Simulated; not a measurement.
**Molecular dynamics of Li₇Zr₄O₁₂**

Input:

```yaml
crystal:
  lattice:
    - [0.683291, 4.559499, 5.050537]
    - [0.683291, -4.559499, 5.050537]
    - [5.402773, 0.0, 0.0]
  atoms:
    - { symbol: Li, position: [0.8847385, 0.3652615, 0.375] }
    - { symbol: Li, position: [0.6152615, 0.1347385, 0.125] }
    - { symbol: Li, position: [0.2008371, 0.0491629, 0.375] }
    - { symbol: Li, position: [0.2991629, 0.4508371, 0.125] }
    - { symbol: Zr, position: [0.5336983, 0.7163017, 0.375] }
    - { symbol: Zr, position: [0.9663017, 0.7836983, 0.125] }
    - { symbol: O, position: [0.25, 0.75, 0.25] }
    - { symbol: O, position: [0.5700095, 0.4182548, 0.2737454] }
    - { symbol: O, position: [0.1682548, 0.3200095, 0.5237454] }
    - { symbol: O, position: [0.9299905, 0.0817452, 0.2262546] }
    - { symbol: O, position: [0.3317452, 0.1799905, 0.9762546] }
    - { symbol: O, position: [0.0, 0.5, 0.0] }
    - { symbol: Li, position: [0.1152615, 0.6347385, 0.625] }
    - { symbol: Li, position: [0.7008371, 0.5491629, 0.875] }
    - { symbol: Li, position: [0.7991629, 0.9508371, 0.625] }
    - { symbol: Zr, position: [0.0336983, 0.2163017, 0.875] }
    - { symbol: Zr, position: [0.4663017, 0.2836983, 0.625] }
    - { symbol: O, position: [0.75, 0.25, 0.75] }
    - { symbol: O, position: [0.0700095, 0.9182548, 0.7737454] }
    - { symbol: O, position: [0.6682548, 0.8200095, 0.0237454] }
    - { symbol: O, position: [0.4299905, 0.5817452, 0.7262546] }
    - { symbol: O, position: [0.8317452, 0.6799905, 0.4762546] }
    - { symbol: O, position: [0.5, 0.0, 0.5] }
basis:
  ecutwfc: 420.0
kpoints:
  mp_grid: { grid: [2, 2, 2] }
hamiltonian:
  xc: pbe
scf:
  occupations: { method: fermi_dirac, width: 0.05 }
  lower_state_search: "off"
md:
  timestep: 1
  n_steps: 60
  ensemble: nvt_langevin
  temperature: 900.0
  initial_velocities: maxwell_boltzmann
  seed: 937650
  friction: 0.02
```

Launched with:

```bash
$ dft run input.yaml --threads 1 --pin off --max-ram 3072MiB --backend cpu --events-out ev --progress --plain --runs-dir out
```

It starts from an unrelaxed structure (largest force component 1.01 eV/Å).

Output, in part (step lines):

```
md step     0: t =     0.00 fs  T =   860.9 K  F+E_penalty+E_count = -25008.38989144 eV  E_kin = 2.559348 eV  (13 SCF iters)
md step     1: t =     1.00 fs  T =   906.1 K  F+E_penalty+E_count = -25008.40651207 eV  E_kin = 2.693911 eV  (12 SCF iters)
md step     2: t =     2.00 fs  T =   965.9 K  F+E_penalty+E_count = -25008.40364303 eV  E_kin = 2.871553 eV  (12 SCF iters)
md step     3: t =     3.00 fs  T =   943.1 K  F+E_penalty+E_count = -25008.38270664 eV  E_kin = 2.803755 eV  (12 SCF iters)
md step     4: t =     4.00 fs  T =   911.5 K  F+E_penalty+E_count = -25008.34482400 eV  E_kin = 2.709917 eV  (12 SCF iters)
md step     5: t =     5.00 fs  T =   905.4 K  F+E_penalty+E_count = -25008.29376458 eV  E_kin = 2.691749 eV  (8 SCF iters)
md step     6: t =     6.00 fs  T =   853.6 K  F+E_penalty+E_count = -25008.23171045 eV  E_kin = 2.537869 eV  (8 SCF iters)
md step     7: t =     7.00 fs  T =   796.1 K  F+E_penalty+E_count = -25008.15763299 eV  E_kin = 2.366927 eV  (8 SCF iters)
md step     8: t =     8.00 fs  T =   725.7 K  F+E_penalty+E_count = -25008.07819548 eV  E_kin = 2.157500 eV  (8 SCF iters)
md step     9: t =     9.00 fs  T =   775.7 K  F+E_penalty+E_count = -25008.00063081 eV  E_kin = 2.306235 eV  (9 SCF iters)
md step    10: t =    10.00 fs  T =   785.2 K  F+E_penalty+E_count = -25007.93074833 eV  E_kin = 2.334308 eV  (11 SCF iters)
md step    11: t =    11.00 fs  T =   808.4 K  F+E_penalty+E_count = -25007.86406832 eV  E_kin = 2.403259 eV  (8 SCF iters)
md step    12: t =    12.00 fs  T =   881.5 K  F+E_penalty+E_count = -25007.79050646 eV  E_kin = 2.620761 eV  (9 SCF iters)
md step    13: t =    13.00 fs  T =   858.5 K  F+E_penalty+E_count = -25007.70776425 eV  E_kin = 2.552339 eV  (9 SCF iters)
md step    14: t =    14.00 fs  T =   811.4 K  F+E_penalty+E_count = -25007.62242460 eV  E_kin = 2.412320 eV  (9 SCF iters)
md step    15: t =    15.00 fs  T =   684.5 K  F+E_penalty+E_count = -25007.53934842 eV  E_kin = 2.035132 eV  (8 SCF iters)
md step    16: t =    16.00 fs  T =   674.1 K  F+E_penalty+E_count = -25007.46170700 eV  E_kin = 2.003976 eV  (9 SCF iters)
md step    17: t =    17.00 fs  T =   679.9 K  F+E_penalty+E_count = -25007.39281857 eV  E_kin = 2.021403 eV  (9 SCF iters)
md step    18: t =    18.00 fs  T =   674.8 K  F+E_penalty+E_count = -25007.32857115 eV  E_kin = 2.006058 eV  (9 SCF iters)
md step    19: t =    19.00 fs  T =   733.3 K  F+E_penalty+E_count = -25007.26794817 eV  E_kin = 2.180183 eV  (9 SCF iters)
md step    20: t =    20.00 fs  T =   709.7 K  F+E_penalty+E_count = -25007.20575131 eV  E_kin = 2.110004 eV  (12 SCF iters)
md step    21: t =    21.00 fs  T =   748.5 K  F+E_penalty+E_count = -25007.14240780 eV  E_kin = 2.225210 eV  (9 SCF iters)
md step    22: t =    22.00 fs  T =   750.1 K  F+E_penalty+E_count = -25007.08493129 eV  E_kin = 2.229991 eV  (9 SCF iters)
md step    23: t =    23.00 fs  T =   761.1 K  F+E_penalty+E_count = -25007.02551305 eV  E_kin = 2.262759 eV  (10 SCF iters)
md step    24: t =    24.00 fs  T =   813.9 K  F+E_penalty+E_count = -25006.95764133 eV  E_kin = 2.419658 eV  (8 SCF iters)
md step    25: t =    25.00 fs  T =   790.5 K  F+E_penalty+E_count = -25006.88732203 eV  E_kin = 2.350127 eV  (9 SCF iters)
md step    26: t =    26.00 fs  T =   768.2 K  F+E_penalty+E_count = -25006.81951413 eV  E_kin = 2.283756 eV  (8 SCF iters)
md step    27: t =    27.00 fs  T =   691.8 K  F+E_penalty+E_count = -25006.76177395 eV  E_kin = 2.056598 eV  (9 SCF iters)
md step    28: t =    28.00 fs  T =   693.6 K  F+E_penalty+E_count = -25006.71590895 eV  E_kin = 2.062018 eV  (9 SCF iters)
md step    29: t =    29.00 fs  T =   703.4 K  F+E_penalty+E_count = -25006.67193548 eV  E_kin = 2.091163 eV  (9 SCF iters)
md step    30: t =    30.00 fs  T =   687.7 K  F+E_penalty+E_count = -25006.62806301 eV  E_kin = 2.044395 eV  (12 SCF iters)
md step    31: t =    31.00 fs  T =   679.8 K  F+E_penalty+E_count = -25006.59658262 eV  E_kin = 2.021160 eV  (9 SCF iters)
md step    32: t =    32.00 fs  T =   656.6 K  F+E_penalty+E_count = -25006.57316915 eV  E_kin = 1.952016 eV  (8 SCF iters)
md step    33: t =    33.00 fs  T =   624.2 K  F+E_penalty+E_count = -25006.55350241 eV  E_kin = 1.855603 eV  (9 SCF iters)
md step    34: t =    34.00 fs  T =   682.9 K  F+E_penalty+E_count = -25006.53681862 eV  E_kin = 2.030319 eV  (9 SCF iters)
md step    35: t =    35.00 fs  T =   667.3 K  F+E_penalty+E_count = -25006.51573082 eV  E_kin = 1.983936 eV  (9 SCF iters)
md step    36: t =    36.00 fs  T =   611.8 K  F+E_penalty+E_count = -25006.49936476 eV  E_kin = 1.818802 eV  (8 SCF iters)
md step    37: t =    37.00 fs  T =   596.9 K  F+E_penalty+E_count = -25006.49158642 eV  E_kin = 1.774652 eV  (9 SCF iters)
md step    38: t =    38.00 fs  T =   617.5 K  F+E_penalty+E_count = -25006.48424268 eV  E_kin = 1.835719 eV  (9 SCF iters)
md step    39: t =    39.00 fs  T =   634.8 K  F+E_penalty+E_count = -25006.47383366 eV  E_kin = 1.887334 eV  (9 SCF iters)
md step    40: t =    40.00 fs  T =   627.6 K  F+E_penalty+E_count = -25006.46260030 eV  E_kin = 1.865744 eV  (12 SCF iters)
md step    41: t =    41.00 fs  T =   609.9 K  F+E_penalty+E_count = -25006.44927523 eV  E_kin = 1.813148 eV  (8 SCF iters)
md step    42: t =    42.00 fs  T =   571.7 K  F+E_penalty+E_count = -25006.43524519 eV  E_kin = 1.699589 eV  (9 SCF iters)
md step    43: t =    43.00 fs  T =   568.5 K  F+E_penalty+E_count = -25006.42253983 eV  E_kin = 1.690200 eV  (9 SCF iters)
md step    44: t =    44.00 fs  T =   575.4 K  F+E_penalty+E_count = -25006.41371530 eV  E_kin = 1.710754 eV  (8 SCF iters)
md step    45: t =    45.00 fs  T =   610.7 K  F+E_penalty+E_count = -25006.40100055 eV  E_kin = 1.815475 eV  (8 SCF iters)
md step    46: t =    46.00 fs  T =   553.8 K  F+E_penalty+E_count = -25006.38431496 eV  E_kin = 1.646579 eV  (9 SCF iters)
md step    47: t =    47.00 fs  T =   538.9 K  F+E_penalty+E_count = -25006.37659496 eV  E_kin = 1.602086 eV  (9 SCF iters)
md step    48: t =    48.00 fs  T =   481.6 K  F+E_penalty+E_count = -25006.37701441 eV  E_kin = 1.431855 eV  (9 SCF iters)
md step    49: t =    49.00 fs  T =   536.4 K  F+E_penalty+E_count = -25006.38339281 eV  E_kin = 1.594565 eV  (7 SCF iters)
md step    50: t =    50.00 fs  T =   528.9 K  F+E_penalty+E_count = -25006.39574514 eV  E_kin = 1.572281 eV  (12 SCF iters)
md step    51: t =    51.00 fs  T =   518.1 K  F+E_penalty+E_count = -25006.40987402 eV  E_kin = 1.540349 eV  (9 SCF iters)
md step    52: t =    52.00 fs  T =   494.0 K  F+E_penalty+E_count = -25006.42531372 eV  E_kin = 1.468757 eV  (8 SCF iters)
md step    53: t =    53.00 fs  T =   507.3 K  F+E_penalty+E_count = -25006.44476482 eV  E_kin = 1.508340 eV  (8 SCF iters)
md step    54: t =    54.00 fs  T =   512.6 K  F+E_penalty+E_count = -25006.46159938 eV  E_kin = 1.524059 eV  (9 SCF iters)
md step    55: t =    55.00 fs  T =   584.4 K  F+E_penalty+E_count = -25006.47496850 eV  E_kin = 1.737384 eV  (8 SCF iters)
md step    56: t =    56.00 fs  T =   620.4 K  F+E_penalty+E_count = -25006.49043981 eV  E_kin = 1.844481 eV  (9 SCF iters)
md step    57: t =    57.00 fs  T =   632.2 K  F+E_penalty+E_count = -25006.51450252 eV  E_kin = 1.879495 eV  (9 SCF iters)
md step    58: t =    58.00 fs  T =   741.8 K  F+E_penalty+E_count = -25006.54342020 eV  E_kin = 2.205353 eV  (9 SCF iters)
md step    59: t =    59.00 fs  T =   730.3 K  F+E_penalty+E_count = -25006.56791025 eV  E_kin = 2.171079 eV  (8 SCF iters)
md step    60: t =    60.00 fs  T =   677.3 K  F+E_penalty+E_count = -25006.59182213 eV  E_kin = 2.013649 eV  (11 SCF iters)
```

All steps were run. The mean temperature of the second half is 33 % below the set value. A run of 0.06 ps of so small a system gives no equilibrium averages. Limits of this set-up: coarse k mesh, odd electron count without spin.

Mean squared displacements from the first frame to the last, about the centre of mass: Li 0.13 Å², Zr 0.03 Å², O 0.08 Å².

Last frame:

```xyz
23
Lattice="0.6833 4.5595 5.0505 0.6833 -4.5595 5.0505 5.4028 0.0000 0.0000" Properties=species:S:1:pos:R:3
Li 2.386 2.166 5.949
Li 1.263 2.052 3.957
Li 2.219 0.546 1.163
Li 1.558 -0.775 3.472
Zr 2.689 -0.960 6.256
Zr 1.806 0.870 8.738
O 2.320 -2.514 4.917
O 1.858 0.446 4.867
O 3.208 -0.454 2.469
O 1.752 3.923 5.057
O 5.656 0.542 2.768
O 0.367 -2.183 2.441
Li 4.008 -2.320 3.838
Li 5.483 0.482 6.179
Li 4.725 -0.691 8.888
Zr 4.851 -0.713 1.340
Zr 4.009 0.977 3.919
O 4.567 2.204 5.248
O 4.853 -3.954 4.931
O 0.994 -0.616 7.438
O 4.494 -0.691 4.987
O 3.575 0.413 7.525
O 2.615 2.198 2.869
```

The run took 7.1 min on 1 thread of AMD EPYC 7R13 Processor (Zen 3), with other jobs on the host, peak memory 0.82 GiB.
